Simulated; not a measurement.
# LuPd: stress in a strained cell, part 2 of 2

Aim: deform LuPd (zz strain of +1 %) and compute stress, forces and field gradients with LAPW, PAW and all-electron datasets made for the crystal.

DFT PBEsol; a database cell (COD). «Crystal datasets» are all-electron PAW datasets made for this crystal. Earlier steps stand in the parts before.

**5. Datasets made for this crystal**

The input, input.yaml:

```yaml
crystal:
  lattice:
    - [3.415, 0.0, 0.0]
    - [0.0, 3.415, 0.0]
    - [0.0, 0.0, 3.44915]
  atoms:
    - { symbol: Lu, position: [0.0, 0.0, 0.0] }
    - { symbol: Pd, position: [0.5, 0.5, 0.5] }
kpoints:
  mp_grid: { grid: [10, 10, 10] }
scf:
  occupations: { method: fermi_dirac, width: 0.05 }
hamiltonian:
  xc: pbesol
  pseudopotentials: { kind: all_electron, datasets: crystal }
output:
  forces: true
  stress: true
  eigenvalues: true
  efg: { contact_densities: true }
```

Launch:

```
> dft run input.yaml --threads 1 --pin off --max-ram 3072MiB --backend cpu --events-out ev --progress --plain --runs-dir out
```

Output:

```text
hamiltonian.pseudopotentials.datasets: crystal makes datasets for this crystal and solves the spheres of its atoms anew in each pass: cutoff 340.0 eV, the density's 1360.0 eV; for an error of 0.50 meV an atom under PBE, 1.0 meV for the cell; an energy difference from a run of another recipe may be off by several times the error for the cell, under r2SCAN by more, where some 0.1 meV an atom stays at smaller errors; Pd in spheres of 1.376 Å, 18 of its electrons in bands; Lu in spheres of 1.376 Å, 25 of its electrons in bands
band count auto-derived: 28 (N_el = 43.0; filled up to band 22; 26 by the electrons, moments and atoms)
Pd, Lu: output.efg is read without spin–orbit coupling, which moves field gradients at and beside such atoms by some per cent and up to a factor of two; PAW files take it under magnetization.noncollinear and magnetization.spin_orbit
Engine: dft
Pseudopotentials: kind: all_electron
Pseudopotential: Lu, paw, valence charge 25, recommended cutoff 340 eV (normal), Koelling and Harmon's equation, gaussian nucleus
Pseudopotential: Pd, paw, valence charge 18, recommended cutoff 340 eV (normal), Koelling and Harmon's equation, gaussian nucleus
Functional definition: PBEsol
  exchange = pbesol_x
  correlation = pbesol_c
Crystal: 2 atoms, lattice volume = 40.225 Å³
Basis set: ecut = 340 eV, 587 PW (Γ), exchange–correlation on 48×48×48 points (8 copies of the dense FFT grid, shifted against one another)
Bands: 28, of which v1, the nominal top of the filled ones, is band 22 counted from 1 (21 counted from 0)
Symmetry: 16 space group operations
Space group: P4/mmm (ITA 123), of the structure as read, at distance tolerance 3.4e-5 Å
k-points: 126 of 1000
Non-local potential: Lu, projectors of the file, l = 0: 2, l = 1: 2, l = 2: 1, l = 3: 2
Non-local potential: Pd, projectors of the file, l = 0: 2, l = 1: 2, l = 2: 2
PAW form: soft (Blöchl's): semilocal exchange-correlation on the pseudo side does not see the compensation charge
PAW one-centre angular grid: Lu, 590 points (default); XC on its mesh's 1827 points in the sphere
PAW one-centre angular grid: Pd, 590 points (default); XC on its mesh's 1877 points in the sphere
Initial density: superposition of atomic densities (neutral atoms: chi_scale 0, normalization atom)
Initial wavefunctions: pseudopotential atomic-orbital guess
Functional: x = pbesol(κ = 0.804, μ = 0.12345679012345678), c = pbesol(β = 0.046)
iter 1 solved again at ethr=4.67e-3 eV; its pass at ethr=1.00e-1 eV (dr2=2.01e0 eV) is discarded
SCF iter   1: F=—  HF=-533364.882442 eV  |F-HF|=—  |Δ(HF+E_count)|=         —  Δρ=7.08e-2  dr2=2.10e0  ethr=4.67e-3  ⟨swp⟩=2.1  Hψ=16917  notcnv=0
preconditioner: auto → Kerker (q_TF=auto, 2.759 Å⁻¹)  [metal: Δε(μ)=0.018 eV  Ē_g=12.380 eV  σ=0.050 eV  W_gap=0.09  n_scr=18 (ndim 8)  ℏωp=33.6 eV  f_vac=0.000  D(μ)=1.71/eV (n_scr^D=18)]
SCF iter   2: F=—  HF=-533364.543320 eV  |F-HF|=—  |Δ(HF+E_count)|=   3.39e-1  Δρ=2.04e-2  dr2=2.57e-1  ethr=4.67e-3  ⟨swp⟩=3.0  Hψ=7384  notcnv=0
SCF iter   3: F=—  HF=-533364.453648 eV  |F-HF|=—  |Δ(HF+E_count)|=   8.97e-2  Δρ=1.79e-2  dr2=1.49e-1  ethr=5.98e-4  ⟨swp⟩=2.8  Hψ=7238  notcnv=0  defer=2
SCF iter   4: F=—  HF=-533364.426445 eV  |F-HF|=—  |Δ(HF+E_count)|=   2.72e-2  Δρ=9.96e-3  dr2=7.11e-2  ethr=3.46e-4  ⟨swp⟩=3.0  Hψ=9206  notcnv=0  defer=4
SCF iter   5: F=—  HF=-533364.427298 eV  |F-HF|=—  |Δ(HF+E_count)|=   8.52e-4  Δρ=5.05e-3  dr2=1.38e-2  ethr=1.65e-4  ⟨swp⟩=3.0  Hψ=7537  notcnv=0  defer=1
iter 6 solved again at ethr=2.95e-6 eV; its pass at ethr=3.22e-5 eV (dr2=1.27e-3 eV) is discarded
SCF iter   6: F=—  HF=-533364.421625 eV  |F-HF|=—  |Δ(HF+E_count)|=   5.67e-3  Δρ=1.97e-3  dr2=1.25e-3  ethr=2.95e-6  ⟨swp⟩=2.0  Hψ=14105  notcnv=0
SCF iter   7: F=—  HF=-533364.423436 eV  |F-HF|=—  |Δ(HF+E_count)|=   1.81e-3  Δρ=1.87e-3  dr2=1.46e-3  ethr=2.92e-6  ⟨swp⟩=2.3  Hψ=6330  notcnv=0
SCF iter   8: F=—  HF=-533364.423345 eV  |F-HF|=—  |Δ(HF+E_count)|=   9.12e-5  Δρ=3.43e-4  dr2=5.64e-5  ethr=2.92e-6  ⟨swp⟩=2.0  Hψ=7562  notcnv=0
SCF iter   9: F=—  HF=-533364.423214 eV  |F-HF|=—  |Δ(HF+E_count)|=   1.31e-4  Δρ=3.17e-4  dr2=5.05e-5  ethr=1.31e-7  ⟨swp⟩=3.1  Hψ=8370  notcnv=0  defer=1
SCF iter  10: F=—  HF=-533364.423211 eV  |F-HF|=—  |Δ(HF+E_count)|=   2.80e-6  Δρ=7.74e-5  dr2=3.24e-6  ethr=1.17e-7  ⟨swp⟩=2.0  Hψ=6283  notcnv=0  defer=1
SCF iter  11: F=—  HF=-533364.423211 eV  |F-HF|=—  |Δ(HF+E_count)|=   2.35e-7  Δρ=1.76e-5  dr2=1.17e-7  ethr=7.53e-9  ⟨swp⟩=3.0  Hψ=7233  notcnv=0
SCF iter  12: F=-533364.423211 eV  HF=-533364.423211 eV  |F-HF|=2.33e-9  |Δ(HF+E_count)|=   1.57e-8  Δρ=3.39e-6  dr2=4.59e-9  ethr=2.71e-10  ⟨swp⟩=2.8  Hψ=6533  notcnv=0
SCF 1 converged in 12 iterations: F = -533364.423211 eV  dr2 = 4.59e-9
  Residual-converged pass: ⟨swp⟩=3.3  Hψ=7085  notcnv=0  max |occ|·‖R‖ = 5.3e-6 eV (tolerance 5.3e-6 eV)  dr2=4.56e-9  dr2_onsite=1.27e-9  max |Δocc| = 5.3e-9
SCF converged after 12 iterations
Free energy (F): -533364.423211 eV
Harris-Foulkes:  -533364.423211 eV  (|F-HF|=2.33e-9)
Internal energy: -533364.408290 eV  (E = F + TS)
E sigma→0 (E₀):  -533364.415751 eV
Entropy (-TS):   -0.014921 eV (-7.461 meV/atom)
Past the cutoff: the bands carry plane waves up to 1.75 times it, of which those up to 1.5 times it add -0.000676 eV an atom, each by itself; the spheres take 0.000311 eV an atom off the energy for waves past 1.75 times it
By the cutoff:   a pressure is off by up to 0.007 GPa (1.2 times the spheres' own share and the shells' term, over an atom's volume, and 0.004 GPa: a bound that held against runs at twice the plane waves)
Past the cutoffs: a stress includes 0.0050 GPa for waves and charges beyond them, in addition to the slope of what the spheres take
In the spheres:  the bands' charges fall short by 8.2e-7 e at most (sound up to 1e-3)
Fermi energy:    19.138578 eV
--- Per-component energies (eV) ---
  The terms above E_closure are by the made datasets' own strengths, without shells solved beside the bands.
--- Forces (eV/Å), atoms counted from 1 ---
  atom   1  Lu    -0.00000000     0.00000000     0.00000000
  atom   2  Pd     0.00000000     0.00000000     0.00000000
  max |Σ_I F_I| component: 1.58e-30 eV/Å
--- Stress (GPa, compression-positive) ---
       -3.090051       0.000000       0.000000
        0.000000      -3.090051       0.000000
        0.000000       0.000000      -3.377547
  P = ⅓ Tr σ = -3.1859 GPa (-31.859 kbar)
--- PAW observables at the nuclei: V_zz in 10²¹ V/m², potentials from the cell's mean, atoms counted from 1 ---
  atom   1  Lu V_zz =    -0.549334   η = 0.0000   by run symmetry: allowed
            electrostatic potential = -13870.763404 V   contact ρ = 6952977.161566 e/Å³
  atom   2  Pd V_zz =    -0.297956   η = 0.0000   by run symmetry: allowed
            electrostatic potential = -7250.760988 V   contact ρ = 864386.220699 e/Å³
--- Band table (eV; the first three rows and the last of 126) ---
  k-point 0: bands = ["-65.5626", "-37.0931", "-31.3055", "-31.3048", "-31.3048", "-7.6691", "-7.6592", "-7.6592", "12.0255", "14.1403", "14.1424", "14.1424", "14.1526", "14.1537", "14.1537", "14.1797", "14.6490", "14.6564", "16.2873", "16.2873", "16.3223", "20.7817", "20.8507", "24.9227", "24.9227"]
  k-point 1: bands = ["-65.5626", "-37.0922", "-31.3068", "-31.3047", "-31.3047", "-7.6981", "-7.6575", "-7.6575", "12.2061", "14.1133", "14.1409", "14.1409", "14.1446", "14.1547", "14.1547", "14.1730", "14.7399", "14.7438", "16.2761", "16.2761", "16.3504", "20.6739", "20.8404", "24.1032", "24.1032"]
  k-point 2: bands = ["-65.5624", "-37.0899", "-31.3102", "-31.3043", "-31.3043", "-7.7730", "-7.6530", "-7.6530", "12.7262", "14.0645", "14.1287", "14.1316", "14.1316", "14.1559", "14.1624", "14.1624", "14.9461", "14.9878", "16.2493", "16.2493", "16.4242", "20.3829", "20.6167", "23.0323", "23.0323"]
  k-point 125: bands = ["-65.5605", "-37.0596", "-31.3198", "-31.3198", "-31.3181", "-7.9089", "-7.9089", "-7.8888", "14.1145", "14.1355", "14.1355", "14.1397", "14.1832", "14.1832", "14.1841", "15.4997", "15.5214", "15.5214", "17.0955", "17.1230", "17.9295", "17.9731", "17.9731", "23.4540", "26.0732"]
```

Run time: 26 s. Hardware: 1 thread of Intel Xeon Platinum 8488C (Sapphire Rapids), shared host; peak memory 0.79 GiB.

Result: pressure -3.19 GPa; no gap; Vzz Lu1 -0.55 (η = 0.00), Pd2 -0.30 (η = 0.00) (10²¹ V/m²).

**6. Side by side**

Stress (GPa, compression positive):

| method | xx | yy | zz | yz | xz | xy |
| --- | --- | --- | --- | --- | --- | --- |
| LAPW | -3.09 | -3.09 | -3.38 | 0.00 | 0.00 | 0.00 |
| PAW | -3.09 | -3.09 | -3.38 | 0.00 | 0.00 | 0.00 |
| crystal datasets | -3.09 | -3.09 | -3.38 | 0.00 | 0.00 | 0.00 |

| method | pressure (GPa) | Vzz Lu1 (10²¹ V/m²) | Vzz Pd2 (10²¹ V/m²) | SCF cycles, all passes |
| --- | --- | --- | --- | --- |
| LAPW | -3.19 | – | – | 14 |
| PAW | -3.19 | -0.55 | -0.29 | 8 |
| crystal datasets | -3.19 | -0.55 | -0.30 | 12 |

**7. Summary of results**

What follows sums up all 2 parts.

```
                                 quantity                                              value
                                 pressure  LAPW -3.19, PAW -3.19, crystal datasets -3.19 GPa
largest shear or deviatoric stress (LAPW)                                           0.19 GPa
```

The largest part of the stress beyond the pressure is 0.19 GPa in size, in the zz component; the atoms are carried along and not relaxed. No run of the undeformed cell stands beside it, so the pressure holds what the given cell had before the change. PAW: stress within 0.01 GPa of LAPW. Crystal datasets: stress within 0.01 GPa of LAPW. Spin-orbit coupling is left out, though the cell holds Lu; in elements this heavy it can shift bands and gaps by tenths of an eV.
